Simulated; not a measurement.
**WCl+ (septet): correlated methods under varied settings**

What do other methods and options give for WCl+ (septet) at this geometry, and how long do they take?

Method: the settings change from run to run; program: unnamed code, Gaussian basis.

12 further runs of the same task are left out: 2 for a known fault of the program, 1 that didn't finish, 9 set aside as unsound or not needed. Runs told in other sessions of the task aren't counted.

## 1. What is computed

The geometry is a PBE0/def2-TZVP stationary point (not a proven minimum) of the parent state, kept for this charge and spin. No spin-orbit coupling is included. Elements past krypton take def2 core potentials.

2 atoms, charge 1, spin multiplicity 7.

Atoms are counted from 1 here; the program's logs count them from 0.

Bond lengths: W1–Cl2 2.275 Å.

Geometry (Å):

```
W     0.0000    0.0000    0.0000
Cl    0.0000    0.0000    2.2750
```

## 2. MP2 on ROHF/def2-SVP

in.yaml reads:

```yaml
crystal:
  periodic: [false, false, false]
  atoms:
    - {symbol: W, position_ang: [0.000000, 0.000000, 0.000000]}
    - {symbol: Cl, position_ang: [0.000000, 0.000000, 2.275000]}
basis:
  gaussian: {orbitals: def2-SVP}
total_charge: 1
magnetization: {spin_polarized: false, initial_magnetization: 6}
correlation: {method: mp2, electrons: outside_noble_gas}
output: {forces: true}
```

The run is started by

```sh
dft run in.yaml --threads 1 --pin off --events-out ev --progress --plain --max-ram 2393MiB
```

The program printed:

```text
Functional definition: HF
  name "HF"
  cite "Fock, Z. Phys. 61, 126 (1930) doi:10.1007/BF01340294"
  parent pbe
  exchange = exact_x
  correlation = 0
475 factors; integrals over basis functions are off by at most 1.2e-3 eV
mean field evaluation 1: about -14296.0948 eV, gradient 1.3e1 eV
mean field evaluation 2: about -14296.1061 eV, gradient 1.3e1 eV
mean field evaluation 4: about -14296.8184 eV, gradient 1.7e0 eV
mean field evaluation 8: about -14296.8336 eV, gradient 2.4e-1 eV
mean field evaluation 16: about -14296.8343 eV, gradient 3.1e-1 eV
mean field -14296.83487437 eV, -525.3989908904 hartree, gradient 6.0e-6 eV, S^2 12.000000; 4 other end points of the search recorded, 0 dependent functions left out
mean field evaluation 32: about -14295.4867 eV, gradient 1.3e1 eV
9 core orbitals not correlated: weight in the atoms' cores, before any rotation towards them, 0.996 or more for the frozen orbitals, at most 0.003 for the correlated occupied ones
reference -14296.83487437 eV, -525.3989908904 hartree; 9, 3 occupied and 32, 38 virtual orbitals, 475 factors
second order -4.46661338 eV of doubles, -0.08304298 eV of singles
the calculation of the forces begins
Total energy: -14301.38453073 eV, -525.5661876779 hartree
Atom 0 at     0.000000     0.000000     0.000000 Å, force    -0.000000     0.000000    -4.010057 eV/Å
Atom 1 at     0.000000     0.000000     2.275000 Å, force     0.000000     0.000000     4.010057 eV/Å
Dipole moment:    -0.000000     0.000000     0.143410 e Å
```

Run time: 1.3 s. Hardware: 1 thread of Arm Neoverse V1, shared host.

## 3. NEVPT2(8,7)/def2-SVP

Changes to in.yaml since step 2:

```diff
@@ -9,3 +9,3 @@
 magnetization: {spin_polarized: false, initial_magnetization: 6}
-correlation: {method: mp2, electrons: outside_noble_gas}
-output: {forces: true}
+correlation: {method: sc_nevpt2, electrons: outside_noble_gas, active_space: {window: {electrons: 8, orbitals: 7}, states: [{multiplicity: 7, weights: [1, 0.5, 1, 1]}]}}
+scf: {lower_state_search: off}
```

Same command.

The program printed, cut to the lines that bear on the results:

```text
Functional definition: HF
  name "HF"
  cite "Fock, Z. Phys. 61, 126 (1930) doi:10.1007/BF01340294"
  parent pbe
[...]
859 factors; integrals over basis functions are off by at most 2.4e-7 eV
[...]
mean field -14296.83497824 eV, -525.3989947076 hartree, gradient 6.0e-6 eV, S^2 12.000000; 0 other end points of the search recorded, 0 dependent functions left out
reference -14296.83497824 eV, -525.3989947076 hartree; 18, 12 occupied and 32, 38 virtual orbitals, 859 factors
state -14295.97085249 eV, -525.3672386718 hartree
state -14295.92501591 eV, -525.3655542088 hartree
state -14286.96573594 eV, -525.0363067425 hartree
state -14285.76500814 eV, -524.9921808098 hartree
state -14295.97085249 eV, -525.3672386718 hartree; corrected -14301.18369999 eV, -525.5588072842 hartree
state -14295.92501591 eV, -525.3655542088 hartree; corrected -14301.18661841 eV, -525.5589145340 hartree
state -14286.96573594 eV, -525.0363067425 hartree; corrected -14292.12340631 eV, -525.2258476328 hartree
state -14285.76500814 eV, -524.9921808098 hartree; corrected -14291.22412424 eV, -525.1927996262 hartree
Total energy: -14295.74986850 eV, -525.3591176601 hartree
Checks for a lower state left out: stability, starts, cluster_reference, orbital_swaps, neighbouring_geometries, increment
```

Wall time 1.8 s (1 thread of Arm Neoverse V1, shared host).

From the report: 4 determinants; active occupations (of the averaged states) 1.29, 1.29, 1.29, 1.14, 1.00, 1.00, 1.00.

## 4. HF (UHF)/def2-SVP

in.yaml reads:

```yaml
crystal:
  periodic: [false, false, false]
  atoms:
    - {symbol: W, position_ang: [0.000000, 0.000000, 0.000000]}
    - {symbol: Cl, position_ang: [0.000000, 0.000000, 2.275000]}
basis:
  gaussian: {orbitals: def2-SVP}
total_charge: 1
magnetization: {spin_polarized: true, initial_magnetization: 6}
hamiltonian: {xc: hf}
output: {forces: true, orbitals: {seedname: orbitals}}
```

The command is unchanged.

The program printed, cut to the lines that bear on the results:

```text
Functional definition: HF
  name "HF"
  cite "Fock, Z. Phys. 61, 126 (1930) doi:10.1007/BF01340294"
  parent pbe
[...]
475 factors; integrals over basis functions are off by at most 1.2e-3 eV
[...]
mean field -14297.07747620 eV, -525.4079063432 hartree, gradient 4.3e-5 eV, S^2 12.013015; 0 other end points of the search recorded, 0 dependent functions left out
[...]
reference -14297.07747620 eV, -525.4079063432 hartree; 18, 12 occupied and 32, 38 virtual orbitals, 475 factors
Total energy: -14297.07747620 eV, -525.4079063432 hartree
Atom 0 at     0.000000     0.000000     0.000000 Å, force    -0.000000    -0.000000    -4.759467 eV/Å
Atom 1 at     0.000000     0.000000     2.275000 Å, force     0.000000    -0.000000     4.759467 eV/Å
Dipole moment:    -0.000000     0.000000     0.093861 e Å
```

Run time: 0.75 s. Hardware: 1 thread of Arm Neoverse V1, shared host.

From the report: ⟨S²⟩ of the determinant 12.013 (pure septet: 12.00).

## 5. CCSD on UHF/def2-SVP

in.yaml reads:

```yaml
crystal:
  periodic: [false, false, false]
  atoms:
    - {symbol: W, position_ang: [0.000000, 0.000000, 0.000000]}
    - {symbol: Cl, position_ang: [0.000000, 0.000000, 2.275000]}
basis:
  gaussian: {orbitals: def2-SVP, point_charges: [{charge: 1.00, position_ang: [2.980, -0.971, -0.233]}]}
total_charge: 1
magnetization: {spin_polarized: true, initial_magnetization: 6}
correlation: {method: ccsd, electrons: valence}
accuracy: high
```

The command is unchanged.

The program printed, cut to the lines that bear on the results:

```text
Functional definition: HF
  name "HF"
  cite "Fock, Z. Phys. 61, 126 (1930) doi:10.1007/BF01340294"
  parent pbe
[...]
934 factors; integrals over basis functions are off by at most 4.2e-9 eV
[...]
mean field -14293.52752165 eV, -525.2774479198 hartree, gradient 3.0e-8 eV, S^2 12.013352; 14 other end points of the search recorded, 0 dependent functions left out
determinant -14293.52752165 eV, -525.2774479198 hartree, with singles and doubles -14301.66016550 eV, -525.5763170689 hartree
determinant -14293.43778425 eV, -525.2741501311 hartree, with singles and doubles -14301.56814192 eV, -525.5729352643 hartree
determinant -14292.35225280 eV, -525.2342575862 hartree, with singles and doubles -14300.44558978 eV, -525.5316822341 hartree
determinant -14291.81610942 eV, -525.2145546804 hartree, with singles and doubles -14299.84840392 eV, -525.5097360587 hartree
[...]
determinant -14291.35102514 eV, -525.1974631484 hartree, with singles and doubles -14299.31937099 eV, -525.4902944571 hartree
determinant -14291.27132480 eV, -525.1945342147 hartree, with singles and doubles -14299.23195167 eV, -525.4870818565 hartree
determinant -14293.52752165 eV, -525.2774479198 hartree, with singles and doubles -14301.66113368 eV, -525.5763526485 hartree
determinant -14293.43778425 eV, -525.2741501311 hartree, with singles and doubles -14301.56908297 eV, -525.5729698473 hartree
5 core orbitals not correlated: weight in the atoms' cores, before any rotation towards them, 1.000 or more for the frozen orbitals, at most 0.000 for the correlated occupied ones
reference -14293.52752165 eV, -525.2774479198 hartree; 13, 7 occupied and 32, 38 virtual orbitals, 934 factors
second order -7.60967706 eV of doubles, -0.00000000 eV of singles
cycle   1  -8.13361245 eV  change   -4.3e-7 eV  update   2.5e-6
[...]
cycle  14  -8.13361342 eV  change   2.6e-10 eV  update   1.6e-9
Total energy: -14301.66113507 eV, -525.5763526998 hartree
```

Wall time 24 s (1 thread of Arm Neoverse V1, shared host).

From the report: ⟨S²⟩ of the determinant 12.013 (pure septet: 12.00); correlation -8.1336 eV; T1 0.014; largest double amplitude 0.04.

## 6. The runs in one table

```csv
level,correlated,functions,energy (eV),time
MP2 on ROHF/def2-SVP,outside noble gas,50,-14301.3845,1.3 s
"NEVPT2(8,7)/def2-SVP (mean of several states)",outside noble gas,50,-14295.7499,1.8 s
HF (UHF)/def2-SVP,,50,-14297.0775,0.75 s
CCSD on UHF/def2-SVP (beside a point charge),valence,50,-14301.6611,24 s
```

## 7. Results

```
quantity                                               value
    runs                                                   4
quickest                           HF (UHF)/def2-SVP, 0.75 s
 slowest  CCSD on UHF/def2-SVP (beside a point charge), 24 s
```

In words: Total energies in different bases, with other cores or another treatment of relativity can't be set against each other. CCSD on UHF/def2-SVP (beside a point charge) took 32 times as long as HF (UHF)/def2-SVP; the jobs differ in more than the method.
